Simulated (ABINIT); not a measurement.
SrMg:

```xyz
2
Lattice="2.0418 1.1788 5.5224 -2.0418 1.1788 5.5224 0.0000 -2.3577 5.5224" Properties=species:S:1:pos:R:3 pbc="T T T"
Sr    0.0000    0.0000    8.2836
Mg    0.0000    0.0000    0.0000
```

The cell comes from a database or a generator and needn't be the stable form of this composition.

```yaml
Program: ABINIT 10.8.3 (patched build)
Task: single point
Functional: PBE
Potentials_or_basis: JTH PAW PBE v2.0
Cutoff: 517 eV
k_mesh: 8 × 8 × 8
Occupations: fermi-dirac, width 0.05 eV
Spin: no spin polarisation
```

On this cell: pressure 0.0 GPa; largest force under 0.003 eV/Å; band gap on the k mesh none (metal or under the smearing width).

The same run follows on a disturbed copy (atoms moved at random, drawn with an rms of 0.05 Å):

```
Sr Mg
1.0
     2.04181    1.17884    5.52242
    -2.04181    1.17884    5.52242
     0.00000   -2.35768    5.52242
Sr Mg
1 1
Direct
  0.50239 0.50627 0.49609
  0.98942 0.00566 0.99673
```

Q: What changes?

A: The energy (extrapolated to zero smearing) moves by +2.8 meV/atom; pressure 0.0 GPa; largest force 0.155 eV/Å; band gap on the k mesh none (metal or under the smearing width).

Forces in eV/Å, atoms in the order of the input:
```
Sr  -0.022 -0.015 -0.152
Mg   0.022  0.015  0.152
```

Stress tensor (GPa, compression positive):
```
-0.36 -0.01  0.01
-0.01 -0.35  0.01
 0.01  0.01  0.75
```

Of two timed runs behind this (PBE single point; inputs of 2 atoms), the shorter took 99 s of wall time and the longer 6 min, on one thread of Arm Neoverse V2. Launch command: `abinit run.abi > log 2>&1`. The hosts were shared, so the times are rough.
